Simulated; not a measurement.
# Sr: single points about a listed cell

How do energy, forces, pressure and gap of Sr change under further strains and shifts, distortions that keep the symmetry, other functionals? Each case is one self-consistent run.

The COD cell was measured well above room temperature, so it is larger than a cold one.

Method: DFT PBEsol, scalar-relativistic, plane waves, PAW.

2 further runs of the same task are left out: 1 that didn't finish, 1 set aside as unsound or not needed.

### 1 The structure to begin with

It takes space group Im-3m (No. 229, cubic). Conventional cell: a = 4.850 Å, b = 4.850 Å, c = 4.850 Å, α = 90.00°, β = 90.00°, γ = 90.00°. Sr (site symmetry m-3m) is surrounded by 8 Sr at 4.20 Å.

Coordinates:

```
Sr
1.0
    -2.42500    2.42500    2.42500
     2.42500   -2.42500    2.42500
     2.42500    2.42500   -2.42500
Sr
1
Direct
  0.00000 0.00000 0.00000
```

The structure comes from the Crystallography Open Database.

### 2 A distortion of lower symmetry

What differs from the listed cell: strain xx, yy, zz, yz, xz, xy = -5.0, -3.4, -3.6, +0.0, +0.0, +0.0 %.

Input file input.yaml:

```yaml
crystal:
  lattice:
    - [-2.3039925, 2.3426955, 2.3380395]
    - [2.3039925, -2.3426955, 2.3380395]
    - [2.3039925, 2.3426955, -2.3380395]
  atoms:
    - { symbol: Sr, position: [0.0, 0.0, 0.0] }
basis:
  ecutwfc: 420
kpoints:
  mp_grid: { grid: [12, 12, 12] }
hamiltonian:
  xc: pbesol
scf:
  occupations: { method: gaussian, width: 0.1 }
output:
  forces: true
  stress: true
  eigenvalues: true
  populations: true
```

Run with:

```sh
dft run input.yaml --threads 1 --pin off --max-ram 1331MiB --backend cpu --events-out ev --progress --plain --runs-dir out
```

The program printed (excerpt; [...] marks lines left out):

```text
Warning: RAYON_NUM_THREADS=1 ignored (pool sized by the plan → 1); use --threads N
[...]
Pseudopotentials: kind: paw
Pseudopotential: Sr, paw, valence charge 10, recommended cutoff 420 eV (normal), Sr.paw
Functional definition: PBEsol
[...]
Crystal: 1 atoms, lattice volume = 50.479 Å³
Basis set: ecut = 420 eV, 959 PW (Γ), exchange–correlation on 54×54×54 points (8 copies of the dense FFT grid, shifted against one another)
Bands: 9, of which v1, the nominal top of the filled ones, is band 5 counted from 1 (4 counted from 0)
Symmetry: 8 space group operations
Space group: Immm (ITA 71), of the structure as read, at distance tolerance 3.7e-5 Å
k-points: 280 of 1728
[...]
SCF iter   1: F=—  HF=-3492.212463 eV  |F-HF|=—  |Δ(HF+E_count)|=         —  Δρ=1.53e-3  dr2=7.86e-4  ethr=1.77e-3  ⟨swp⟩=6.5  Hψ=22035  notcnv=0
[...]
SCF iter   6: F=-3492.212958 eV  HF=-3492.212958 eV  |F-HF|=4.00e-10  |Δ(HF+E_count)|=   1.41e-8  Δρ=1.01e-6  dr2=4.29e-10  ethr=4.62e-10  ⟨swp⟩=4.0  Hψ=14385  notcnv=0
[...]
SCF converged after 6 iterations
Free energy (F): -3492.212958 eV
[...]
E sigma→0 (E₀):  -3492.210284 eV
Entropy (-TS):   -0.005348 eV (-5.348 meV/atom)
Fermi energy:    5.584533 eV
[...]
--- Forces (eV/Å), atoms counted from 1 ---
  atom   1  Sr     0.00000000     0.00000000     0.00000000
[...]
--- Stress (GPa, compression-positive) ---
        0.167878       0.000000       0.000000
        0.000000       0.081380       0.000000
        0.000000       0.000000       0.088590
  P = ⅓ Tr σ = 0.1126 GPa (1.126 kbar)
--- Band table (eV; the first three rows and the last of 280) ---
  k-point 0: bands = ["-30.7562", "-12.6366", "-12.6359", "-12.6358", "1.8108", "7.9947", "8.0886", "8.1009", "9.4351"]
[...]
--- Löwdin populations: 1 site ---
  site symbol       q [e]
     0     Sr      9.5452
  spilling = 0.045480 (of n_electrons = 10.000000)
```

Run time: 29 s. Hardware: 1 thread of an x86-64 CPU, shared host; peak memory 0.41 GiB.

Site by site:

```csv
atom,Löwdin electrons
Sr1,9.55
```

The Löwdin counts miss 0.45 of the 10 electrons, which the atomic orbitals do not span, so they are no charges.

### 3 A distortion that keeps the symmetry

What differs from the listed cell: strain xx, yy, zz, yz, xz, xy = +3.6, +3.6, +3.6, +0.0, +0.0, +0.0 %.

input.yaml, as its differences from that of step 2:

```diff
@@ -2,5 +2,5 @@
   lattice:
-    - [-2.3039925, 2.3426955, 2.3380395]
-    - [2.3039925, -2.3426955, 2.3380395]
-    - [2.3039925, 2.3426955, -2.3380395]
+    - [-2.51280925, 2.51280925, 2.51280925]
+    - [2.51280925, -2.51280925, 2.51280925]
+    - [2.51280925, 2.51280925, -2.51280925]
   atoms:
```

Run with:

```sh
dft run input.yaml --threads 1 --pin off --max-ram 1331MiB --backend cpu --events-out ev --progress --plain --runs-dir out
```

The program printed (excerpt; [...] marks lines left out):

```text
Warning: RAYON_NUM_THREADS=1 ignored (pool sized by the plan → 1); use --threads N
[...]
[... 3 set-up lines as earlier in the session ...]
[...]
Crystal: 1 atoms, lattice volume = 63.466 Å³
Basis set: ecut = 420 eV, 1253 PW (Γ), exchange–correlation on 60×60×60 points (8 copies of the dense FFT grid, shifted against one another)
Bands: 9, of which v1, the nominal top of the filled ones, is band 5 counted from 1 (4 counted from 0)
Symmetry: 48 space group operations
Space group: Im-3m (ITA 229), of the structure as read, at distance tolerance 4.0e-5 Å
k-points: 72 of 1728
[...]
SCF iter   1: F=—  HF=-3492.126785 eV  |F-HF|=—  |Δ(HF+E_count)|=         —  Δρ=1.14e-3  dr2=2.72e-4  ethr=1.77e-3  ⟨swp⟩=6.9  Hψ=5707  notcnv=0
[...]
SCF iter   6: F=-3492.127557 eV  HF=-3492.127557 eV  |F-HF|=1.91e-9  |Δ(HF+E_count)|=  4.15e-10  Δρ=4.66e-6  dr2=5.66e-9  ethr=3.14e-10  ⟨swp⟩=4.0  Hψ=3223  notcnv=0
[...]
SCF converged after 6 iterations
Free energy (F): -3492.127557 eV
[...]
E sigma→0 (E₀):  -3492.123022 eV
Entropy (-TS):   -0.009070 eV (-9.070 meV/atom)
Fermi energy:    4.101379 eV
[...]
--- Forces (eV/Å), atoms counted from 1 ---
  atom   1  Sr     0.00000000    -0.00000000    -0.00000000
[...]
--- Stress (GPa, compression-positive) ---
       -1.832018      -0.000000      -0.000000
       -0.000000      -1.832018      -0.000000
       -0.000000      -0.000000      -1.832018
  P = ⅓ Tr σ = -1.8320 GPa (-18.320 kbar)
--- Band table (eV; the first three rows and the last of 72) ---
  k-point 0: bands = ["-32.7539", "-14.6686", "-14.6686", "-14.6686", "0.6365", "6.2564", "6.2564", "6.2564", "7.4339"]
[...]
--- Löwdin populations: 1 site ---
  site symbol       q [e]
     0     Sr      9.5569
  spilling = 0.044313 (of n_electrons = 10.000000)
```

Wall time 10 s (1 thread of an x86-64 CPU, shared host); peak memory 0.34 GiB.

By site:

```csv
atom,Löwdin electrons
Sr1,9.56
```

The Löwdin counts miss 0.44 of the 10 electrons, which the atomic orbitals do not span, so they are no charges.

### 4 Changed: occupations.method tetrahedron_uncorrected, width left out

input.yaml, as its differences from that of step 3:

```diff
@@ -14,7 +14,6 @@
 scf:
-  occupations: { method: gaussian, width: 0.1 }
+  occupations: { method: tetrahedron_uncorrected }
 output:
   forces: true
+  eigenvalues: true
   stress: true
-  eigenvalues: true
-  populations: true
```

Run with:

```sh
dft run input.yaml --threads 1 --pin off --max-ram 1331MiB --backend cpu --events-out ev --progress --plain --runs-dir out
```

The program printed (excerpt; [...] marks lines left out):

```text
Warning: RAYON_NUM_THREADS=1 ignored (pool sized by the plan → 1); use --threads N
[...]
[... 3 set-up lines as earlier in the session ...]
[...]
Crystal: 1 atoms, lattice volume = 63.466 Å³
Basis set: ecut = 420 eV, 1253 PW (Γ), exchange–correlation on 60×60×60 points (8 copies of the dense FFT grid, shifted against one another)
Bands: 9, of which v1, the nominal top of the filled ones, is band 5 counted from 1 (4 counted from 0)
[... 2 set-up lines as earlier in the session ...]
k-points: 72 of 1728
[...]
SCF iter   1: F=—  HF=-3492.119113 eV  |F-HF|=—  |Δ(HF+E_count)|=         —  Δρ=1.18e-3  dr2=3.77e-4  ethr=1.77e-3  ⟨swp⟩=8.0  Hψ=6087  notcnv=0
[...]
SCF iter   6: F=-3492.119906 eV  HF=-3492.119906 eV  |F-HF|=7.93e-10  |Δ(HF+E_count)|=   7.25e-9  Δρ=4.42e-6  dr2=5.33e-9  ethr=3.14e-10  ⟨swp⟩=3.1  Hψ=2600  notcnv=0
[...]
SCF converged after 6 iterations
Free energy (F): -3492.119906 eV
[...]
E sigma→0 (E₀):  -3492.119906 eV
Entropy (-TS):   -0.000127 eV (-0.127 meV/atom)
Fermi energy:    4.139342 eV
[...]
--- Forces (eV/Å), atoms counted from 1 ---
  atom   1  Sr     0.00000000    -0.00000000    -0.00000000
[...]
--- Stress (GPa, compression-positive) ---
       -1.912243      -0.000000      -0.000000
       -0.000000      -1.912243      -0.000000
        0.000000      -0.000000      -1.912243
  P = ⅓ Tr σ = -1.9122 GPa (-19.122 kbar)
--- Band table (eV; the first three rows and the last of 72) ---
  k-point 0: bands = ["-32.7411", "-14.6568", "-14.6568", "-14.6568", "0.6378", "6.2621", "6.2621", "6.2621", "7.4389"]
[...]
```

It took 14 s on 1 thread of an x86-64 CPU, shared host; peak memory 0.33 GiB.

```csv
run,ending,energy change,pressure (GPa),gap (eV),force (eV/Å),cycles,time
step 3,converged,0,-1.8,0.00,0.00,6,10 s
variant,converged,+3.1 meV/atom (σ→0),-1.9,0.00,0.00,6,14 s
```

Changing the smearing moves the energy by +3.1 meV/atom (σ→0 values).

### 5 A distortion that keeps the symmetry

The change: strain xx, yy, zz, yz, xz, xy = -0.6, -0.6, -0.6, +0.0, +0.0, +0.0 %.

Input file input.yaml:

```yaml
crystal:
  lattice:
    - [-2.409674, 2.409674, 2.409674]
    - [2.409674, -2.409674, 2.409674]
    - [2.409674, 2.409674, -2.409674]
  atoms:
    - { symbol: Sr, position: [0.0, 0.0, 0.0] }
basis:
  ecutwfc: 420
kpoints:
  mp_grid: { grid: [12, 12, 12] }
hamiltonian:
  xc: pbesol
scf:
  occupations: { method: gaussian, width: 0.1 }
output:
  forces: true
  stress: true
  eigenvalues: true
```

Run with:

```sh
dft run input.yaml --threads 1 --pin off --max-ram 1331MiB --backend cpu --events-out ev --progress --plain --runs-dir out
```

The program printed (excerpt; [...] marks lines left out):

```text
Warning: RAYON_NUM_THREADS=1 ignored (pool sized by the plan → 1); use --threads N
[...]
[... 3 set-up lines as earlier in the session ...]
[...]
Crystal: 1 atoms, lattice volume = 55.967 Å³
Basis set: ecut = 420 eV, 1061 PW (Γ), exchange–correlation on 60×60×60 points (8 copies of the dense FFT grid, shifted against one another)
Bands: 9, of which v1, the nominal top of the filled ones, is band 5 counted from 1 (4 counted from 0)
[... 1 set-up line as earlier in the session ...]
Space group: Im-3m (ITA 229), of the structure as read, at distance tolerance 3.8e-5 Å
k-points: 72 of 1728
[...]
SCF iter   1: F=—  HF=-3492.195622 eV  |F-HF|=—  |Δ(HF+E_count)|=         —  Δρ=1.30e-3  dr2=4.55e-4  ethr=1.77e-3  ⟨swp⟩=6.7  Hψ=5625  notcnv=0
[...]
SCF iter   6: F=-3492.196193 eV  HF=-3492.196193 eV  |F-HF|=3.05e-11  |Δ(HF+E_count)|=   2.40e-9  Δρ=1.32e-6  dr2=5.72e-10  ethr=1.54e-10  ⟨swp⟩=3.7  Hψ=3312  notcnv=0
[...]
SCF converged after 6 iterations
Free energy (F): -3492.196193 eV
[...]
E sigma→0 (E₀):  -3492.192921 eV
Entropy (-TS):   -0.006546 eV (-6.546 meV/atom)
Fermi energy:    4.889300 eV
[...]
--- Forces (eV/Å), atoms counted from 1 ---
  atom   1  Sr     0.00000000    -0.00000000    -0.00000000
[...]
--- Stress (GPa, compression-positive) ---
       -1.004742       0.000000      -0.000000
       -0.000000      -1.004742       0.000000
        0.000000       0.000000      -1.004742
  P = ⅓ Tr σ = -1.0047 GPa (-10.047 kbar)
--- Band table (eV; the first three rows and the last of 72) ---
  k-point 0: bands = ["-31.6866", "-13.5883", "-13.5883", "-13.5883", "1.2395", "7.2107", "7.2107", "7.2107", "8.5301"]
[...]
```

Run time: 11 s. Hardware: 1 thread of an x86-64 CPU, shared host; peak memory 0.33 GiB.

### 6 Changing settings: dr2_threshold 1.0e-09

input.yaml, as its differences from that of step 5:

```diff
@@ -15,5 +15,6 @@
   occupations: { method: gaussian, width: 0.1 }
+  convergence: { dr2_threshold: 1.0e-09 }
 output:
   forces: true
+  eigenvalues: true
   stress: true
-  eigenvalues: true
```

Run with:

```sh
dft run input.yaml --threads 1 --pin off --max-ram 1331MiB --backend cpu --events-out ev --progress --plain --runs-dir out
```

The program printed (excerpt; [...] marks lines left out):

```text
Warning: output.stress: scf.convergence.dr2_threshold = 1e-9 eV is looser than the 1e-10 eV advised for a printed stress (1e-10 eV for each atom of the cell: 1). What an SCF threshold leaves in a stress goes as its square root, and in the free energy as the threshold itself, and one [...]
Warning: RAYON_NUM_THREADS=1 ignored (pool sized by the plan → 1); use --threads N
[...]
[... 3 set-up lines as earlier in the session ...]
[...]
Crystal: 1 atoms, lattice volume = 55.967 Å³
Basis set: ecut = 420 eV, 1061 PW (Γ), exchange–correlation on 60×60×60 points (8 copies of the dense FFT grid, shifted against one another)
Bands: 9, of which v1, the nominal top of the filled ones, is band 5 counted from 1 (4 counted from 0)
[... 2 set-up lines as earlier in the session ...]
k-points: 72 of 1728
[...]
SCF iter   1: F=—  HF=-3492.195622 eV  |F-HF|=—  |Δ(HF+E_count)|=         —  Δρ=1.30e-3  dr2=4.55e-4  ethr=1.77e-3  ⟨swp⟩=6.7  Hψ=5625  notcnv=0
[...]
SCF iter   6: F=-3492.196193 eV  HF=-3492.196193 eV  |F-HF|=3.18e-11  |Δ(HF+E_count)|=   2.41e-9  Δρ=1.31e-6  dr2=5.65e-10  ethr=1.00e-11  ⟨swp⟩=4.9  Hψ=3722  notcnv=0
[...]
SCF converged after 6 iterations
Free energy (F): -3492.196193 eV
[...]
E sigma→0 (E₀):  -3492.192921 eV
Entropy (-TS):   -0.006546 eV (-6.546 meV/atom)
Fermi energy:    4.889300 eV
[...]
--- Forces (eV/Å), atoms counted from 1 ---
  atom   1  Sr     0.00000000    -0.00000000     0.00000000
[...]
--- Stress (GPa, compression-positive) ---
       -1.004739       0.000000       0.000000
       -0.000000      -1.004739       0.000000
       -0.000000      -0.000000      -1.004739
  P = ⅓ Tr σ = -1.0047 GPa (-10.047 kbar)
--- Band table (eV; the first three rows and the last of 72) ---
  k-point 0: bands = ["-31.6866", "-13.5883", "-13.5883", "-13.5883", "1.2395", "7.2107", "7.2107", "7.2107", "8.5301"]
[...]
```

It took 11 s on 1 thread of an x86-64 CPU, shared host; peak memory 0.33 GiB.

```csv
run,ending,energy change,pressure (GPa),gap (eV),force (eV/Å),cycles,time
step 5,converged,0,-1.0,0.00,0.00,6,11 s
variant,converged,0.0 meV/atom,-1.0,0.00,0.00,6,11 s
```

Energy and cycle count are those of the reference, so the change (convergence setting) left the result and the number of cycles as they were.

(Part 1 of 2 ends here.)
